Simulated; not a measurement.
# CH₅GaO: Born-Oppenheimer dynamics

Aim: follow CH₅GaO for 30 steps with a Langevin thermostat (1000 K) and see how far bonds stretch and how energy moves between motion and potential.

The runs use an electronic-structure code, Gaussian basis; PBE/6-31G* with D3(BJ) dispersion.

### 1 The geometry

An earlier PBE0-D4 in a triple-zeta def2 set relaxation fixed the geometry.

8 atoms, charge 0, spin multiplicity 1.

Atoms are counted from 1 here; the program's logs count them from 0.

Bond lengths: O1–C2 1.431 Å, O1–H4 0.960 Å, C2–Ga3 1.994 Å, C2–H5 1.096 Å, C2–H6 1.096 Å, Ga3–H7 1.572 Å, Ga3–H8 1.572 Å. Angles: C2–O1–H4 109.4°, O1–C2–Ga3 100.1°, O1–C2–H5 111.4°, O1–C2–H6 111.4°, Ga3–C2–H5 112.7°, Ga3–C2–H6 112.8°, H5–C2–H6 108.3°, C2–Ga3–H7 119.9°, C2–Ga3–H8 119.9°, H7–Ga3–H8 120.2°.

As a file:

```
O    -0.97266    0.18738   -1.07483
C    -0.11885    0.69533   -0.04487
Ga    0.67107   -1.00839    0.62538
H    -1.43529    0.91664   -1.49496
H    -0.69168    1.22778    0.72322
H     0.63341    1.38141   -0.45111
H    -0.05900   -1.81677    1.75831
H     1.97300   -1.58339   -0.04115
```

### 2 Dynamics

File in.yaml:

```yaml
crystal:
  periodic: [false, false, false]
  atoms:
    - {symbol: O, position_ang: [-0.972656, 0.187385, -1.074828]}
    - {symbol: C, position_ang: [-0.118846, 0.695334, -0.044866]}
    - {symbol: Ga, position_ang: [0.671067, -1.008385, 0.625381]}
    - {symbol: H, position_ang: [-1.435292, 0.916642, -1.494959]}
    - {symbol: H, position_ang: [-0.691682, 1.227783, 0.723222]}
    - {symbol: H, position_ang: [0.633410, 1.381409, -0.451107]}
    - {symbol: H, position_ang: [-0.058999, -1.816774, 1.758306]}
    - {symbol: H, position_ang: [1.972999, -1.583394, -0.041149]}
basis:
  gaussian: {orbitals: "6-31G*"}
hamiltonian: {xc: {name: PBE}, dispersion: d3bj}
md: {timestep: 1 fs, n_steps: 30, ensemble: nvt_langevin, temperature: 1000, initial_velocities: maxwell_boltzmann, friction: 0.01, seed: 465}
```

Launch:

```sh
dft run in.yaml --threads 2 --pin off --events-out ev --progress --plain --max-ram 4352MiB
```

Log:

```text
Functional definition: PBE
  name "PBE"
  cite "Perdew, Burke & Ernzerhof, Phys. Rev. Lett. 77, 3865 (1996) doi:10.1103/PhysRevLett.77.3865"
  parent pbe
  parameter kappa = 0.804
  parameter beta = 0.06672455060314922
  exchange = pbe_x(kappa = kappa, mu = beta*pi^2/3)
  correlation = pbe_c(beta = beta)
922 factors; their error is unknown
mean field evaluation 1: about -55516.2339 eV, gradient 5.9e1 eV
mean field evaluation 2: about -55449.2093 eV, gradient 1.5e2 eV
mean field evaluation 4: about -55522.4719 eV, gradient 1.1e1 eV
mean field evaluation 8: about -55522.8759 eV, gradient 2.5e-1 eV
mean field evaluation 16: about -55522.8439 eV, gradient 2.7e-5 eV
mean field -55522.84388536 eV, -2040.4268780517 hartree, gradient 2.7e-5 eV, S^2 0.000000; 0 other end points of the search recorded, 0 dependent functions left out
the calculation of the forces begins
reference -55522.84393330 eV, -2040.4268798134 hartree; 25, 25 occupied and 50, 50 virtual orbitals, 922 factors
md step     0: t =     0.00 fs  T =   875.0 K  F+E_penalty+E_count = -55522.95246353 eV  E_kin = 0.904820 eV  (26 SCF iters)
these checks for a lower state are left out or cut short: starts, cluster_reference, orbital_swaps, neighbouring_geometries, increment
922 factors; their error is unknown
mean field -55522.75777751 eV, -2040.4237136467 hartree, gradient 1.5e-5 eV, S^2 0.000000; 0 other end points of the search recorded, 0 dependent functions left out
the calculation of the forces begins
reference -55522.75782539 eV, -2040.4237154062 hartree; 25, 25 occupied and 50, 50 virtual orbitals, 922 factors
md step     1: t =     1.00 fs  T =   827.6 K  F+E_penalty+E_count = -55522.86657940 eV  E_kin = 0.855769 eV  (27 SCF iters, 3 dispersion substeps)
these checks for a lower state are left out or cut short: starts, cluster_reference, orbital_swaps, neighbouring_geometries, increment
922 factors; their error is unknown
mean field -55522.58002399 eV, -2040.4171813252 hartree, gradient 1.5e-5 eV, S^2 0.000000; 0 other end points of the search recorded, 0 dependent functions left out
the calculation of the forces begins
reference -55522.58007178 eV, -2040.4171830813 hartree; 25, 25 occupied and 50, 50 virtual orbitals, 922 factors
md step     2: t =     2.00 fs  T =   711.9 K  F+E_penalty+E_count = -55522.68885030 eV  E_kin = 0.736171 eV  (27 SCF iters, 3 dispersion substeps)
[... from here on, the SCF cycles and remarks between the steps are left out ...]
md step     3: t =     3.00 fs  T =   590.3 K  F+E_penalty+E_count = -55522.55861951 eV  E_kin = 0.610441 eV  (27 SCF iters, 3 dispersion substeps)
md step     4: t =     4.00 fs  T =   568.7 K  F+E_penalty+E_count = -55522.54699393 eV  E_kin = 0.588094 eV  (27 SCF iters, 3 dispersion substeps)
md step     5: t =     5.00 fs  T =   643.4 K  F+E_penalty+E_count = -55522.61247081 eV  E_kin = 0.665279 eV  (28 SCF iters, 3 dispersion substeps)
md step     6: t =     6.00 fs  T =   665.6 K  F+E_penalty+E_count = -55522.66408592 eV  E_kin = 0.688250 eV  (27 SCF iters, 3 dispersion substeps)
md step     7: t =     7.00 fs  T =   631.0 K  F+E_penalty+E_count = -55522.65482512 eV  E_kin = 0.652551 eV  (27 SCF iters, 3 dispersion substeps)
md step     8: t =     8.00 fs  T =   528.2 K  F+E_penalty+E_count = -55522.59666894 eV  E_kin = 0.546171 eV  (28 SCF iters, 3 dispersion substeps)
md step     9: t =     9.00 fs  T =   483.6 K  F+E_penalty+E_count = -55522.54824242 eV  E_kin = 0.500106 eV  (27 SCF iters, 3 dispersion substeps)
md step    10: t =    10.00 fs  T =   494.4 K  F+E_penalty+E_count = -55522.51010342 eV  E_kin = 0.511253 eV  (29 SCF iters, 3 dispersion substeps)
md step    11: t =    11.00 fs  T =   365.4 K  F+E_penalty+E_count = -55522.44361889 eV  E_kin = 0.377816 eV  (29 SCF iters, 3 dispersion substeps)
md step    12: t =    12.00 fs  T =   309.5 K  F+E_penalty+E_count = -55522.35769487 eV  E_kin = 0.320053 eV  (27 SCF iters, 3 dispersion substeps)
md step    13: t =    13.00 fs  T =   318.0 K  F+E_penalty+E_count = -55522.32832593 eV  E_kin = 0.328872 eV  (28 SCF iters, 3 dispersion substeps)
md step    14: t =    14.00 fs  T =   353.5 K  F+E_penalty+E_count = -55522.40998486 eV  E_kin = 0.365587 eV  (29 SCF iters, 3 dispersion substeps)
md step    15: t =    15.00 fs  T =   466.9 K  F+E_penalty+E_count = -55522.53437432 eV  E_kin = 0.482863 eV  (27 SCF iters, 3 dispersion substeps)
md step    16: t =    16.00 fs  T =   531.6 K  F+E_penalty+E_count = -55522.62250830 eV  E_kin = 0.549703 eV  (27 SCF iters, 3 dispersion substeps)
md step    17: t =    17.00 fs  T =   630.1 K  F+E_penalty+E_count = -55522.62386537 eV  E_kin = 0.651602 eV  (27 SCF iters, 3 dispersion substeps)
md step    18: t =    18.00 fs  T =   660.3 K  F+E_penalty+E_count = -55522.59846372 eV  E_kin = 0.682804 eV  (26 SCF iters, 3 dispersion substeps)
md step    19: t =    19.00 fs  T =   723.7 K  F+E_penalty+E_count = -55522.66396408 eV  E_kin = 0.748369 eV  (27 SCF iters, 3 dispersion substeps)
md step    20: t =    20.00 fs  T =   695.1 K  F+E_penalty+E_count = -55522.71464549 eV  E_kin = 0.718767 eV  (27 SCF iters, 3 dispersion substeps)
md step    21: t =    21.00 fs  T =   642.2 K  F+E_penalty+E_count = -55522.70037630 eV  E_kin = 0.664089 eV  (27 SCF iters, 3 dispersion substeps)
md step    22: t =    22.00 fs  T =   568.3 K  F+E_penalty+E_count = -55522.68298212 eV  E_kin = 0.587635 eV  (27 SCF iters, 3 dispersion substeps)
md step    23: t =    23.00 fs  T =   524.5 K  F+E_penalty+E_count = -55522.71718444 eV  E_kin = 0.542330 eV  (27 SCF iters, 3 dispersion substeps)
md step    24: t =    24.00 fs  T =   570.4 K  F+E_penalty+E_count = -55522.77531120 eV  E_kin = 0.589788 eV  (27 SCF iters, 3 dispersion substeps)
md step    25: t =    25.00 fs  T =   603.2 K  F+E_penalty+E_count = -55522.81907023 eV  E_kin = 0.623790 eV  (27 SCF iters, 3 dispersion substeps)
md step    26: t =    26.00 fs  T =   615.0 K  F+E_penalty+E_count = -55522.80941466 eV  E_kin = 0.635979 eV  (26 SCF iters, 3 dispersion substeps)
md step    27: t =    27.00 fs  T =   629.6 K  F+E_penalty+E_count = -55522.72558072 eV  E_kin = 0.651023 eV  (26 SCF iters, 3 dispersion substeps)
md step    28: t =    28.00 fs  T =   502.4 K  F+E_penalty+E_count = -55522.62572774 eV  E_kin = 0.519564 eV  (27 SCF iters, 3 dispersion substeps)
md step    29: t =    29.00 fs  T =   461.5 K  F+E_penalty+E_count = -55522.53230612 eV  E_kin = 0.477272 eV  (27 SCF iters, 3 dispersion substeps)
these checks for a lower state are left out or cut short: starts, cluster_reference, orbital_swaps, neighbouring_geometries, increment
922 factors; their error is unknown
mean field -55522.29575682 eV, -2040.4067346993 hartree, gradient 1.6e-5 eV, S^2 0.000000; 0 other end points of the search recorded, 0 dependent functions left out
the calculation of the forces begins
reference -55522.29580490 eV, -2040.4067364663 hartree; 25, 25 occupied and 50, 50 virtual orbitals, 922 factors
922 factors; their error is unknown
mean field evaluation 256: about -55522.2958 eV, gradient 2.5e-2 eV
mean field -55522.29575682 eV, -2040.4067346993 hartree, gradient 1.5e-5 eV, S^2 0.000000; 1 other end points of the search recorded, 0 dependent functions left out
the calculation of the forces begins
reference -55522.29580490 eV, -2040.4067364663 hartree; 25, 25 occupied and 50, 50 virtual orbitals, 922 factors
md step    30: t =    30.00 fs  T =   337.6 K  F+E_penalty+E_count = -55522.40455849 eV  E_kin = 0.349114 eV  (28 SCF iters, 3 dispersion substeps)
Total energy: -55522.40460658 eV, -2040.4107348542 hartree
Atom 0 at    -0.887304     0.432313    -1.116598 Å, force    -1.578718     0.635686    -2.229718 eV/Å
Atom 1 at    -0.241161     0.692668     0.046669 Å, force     2.799829     1.908869     2.774672 eV/Å
Atom 2 at     0.684698    -1.009869     0.531716 Å, force     1.490788    -0.269750    -0.901960 eV/Å
Atom 3 at    -1.260516     1.284130    -1.497340 Å, force     0.288220    -0.903485     0.406258 eV/Å
Atom 4 at    -0.858076     0.893137     0.981679 Å, force    -0.088243     0.271777    -0.842914 eV/Å
Atom 5 at     0.592887     1.569623    -0.007956 Å, force    -1.600834    -1.472231     0.017342 eV/Å
Atom 6 at    -0.268141    -2.098633     1.194727 Å, force     0.272339    -0.166985     0.072508 eV/Å
Atom 7 at     2.380501    -1.200488    -0.039867 Å, force    -1.583382    -0.003881     0.703811 eV/Å
Dipole moment:    -0.156741     0.394276     0.071737 e Å
```

It took 23 s on 2 threads of Intel Xeon Platinum 8488C, shared host.

### 3 The trajectory

One row in 2; energies are counted from the first frame:

```
time (fs)  T (K)  potential (meV)  Ga3–H8 (Å)
      0.0    875              0.0       1.572
      2.0    712            263.6       1.430
      4.0    569            405.5       1.405
      6.0    666            288.4       1.495
      8.0    528            355.8       1.633
     10.0    494            442.4       1.737
     12.0    310            594.8       1.779
     14.0    354            542.5       1.761
     16.0    532            330.0       1.696
     18.0    660            354.0       1.593
     20.0    695            237.8       1.490
     22.0    568            269.5       1.450
     24.0    570            177.2       1.508
     26.0    615            143.0       1.613
     28.0    502            326.7       1.721
     30.0    338            547.9       1.800
```

Positions (Å) and forces (eV/Å) at 30.0 fs:

```xyz
8

O    -0.887    0.432   -1.117   -1.579    0.636   -2.230
C    -0.241    0.693    0.047    2.800    1.909    2.775
Ga    0.685   -1.010    0.532    1.491   -0.270   -0.902
H    -1.261    1.284   -1.497    0.288   -0.903    0.406
H    -0.858    0.893    0.982   -0.088    0.272   -0.843
H     0.593    1.570   -0.008   -1.601   -1.472    0.017
H    -0.268   -2.099    1.195    0.272   -0.167    0.073
H     2.381   -1.200   -0.040   -1.583   -0.004    0.704
```

### 4 What came out

| quantity | value |
| --- | --- |
| length | 30 steps of 1.0 fs |
| temperature, first and last frame | 875, 338 K |
| temperature, second half | mean 573 K, from 338 to 724 K |
| swing of the potential | 624 meV |
| range of Ga3–H8 | 1.402 to 1.800 Å |

The temperature starts at 875 K and ranges from 310 to 875 K; in so small a system it swings widely. The first value differs from the one set because the log counts other degrees of freedom than the draw of velocities did. Ga3–H8 swings most, by 0.40 Å; no bond breaks. A run of 30 fs gives no averages.
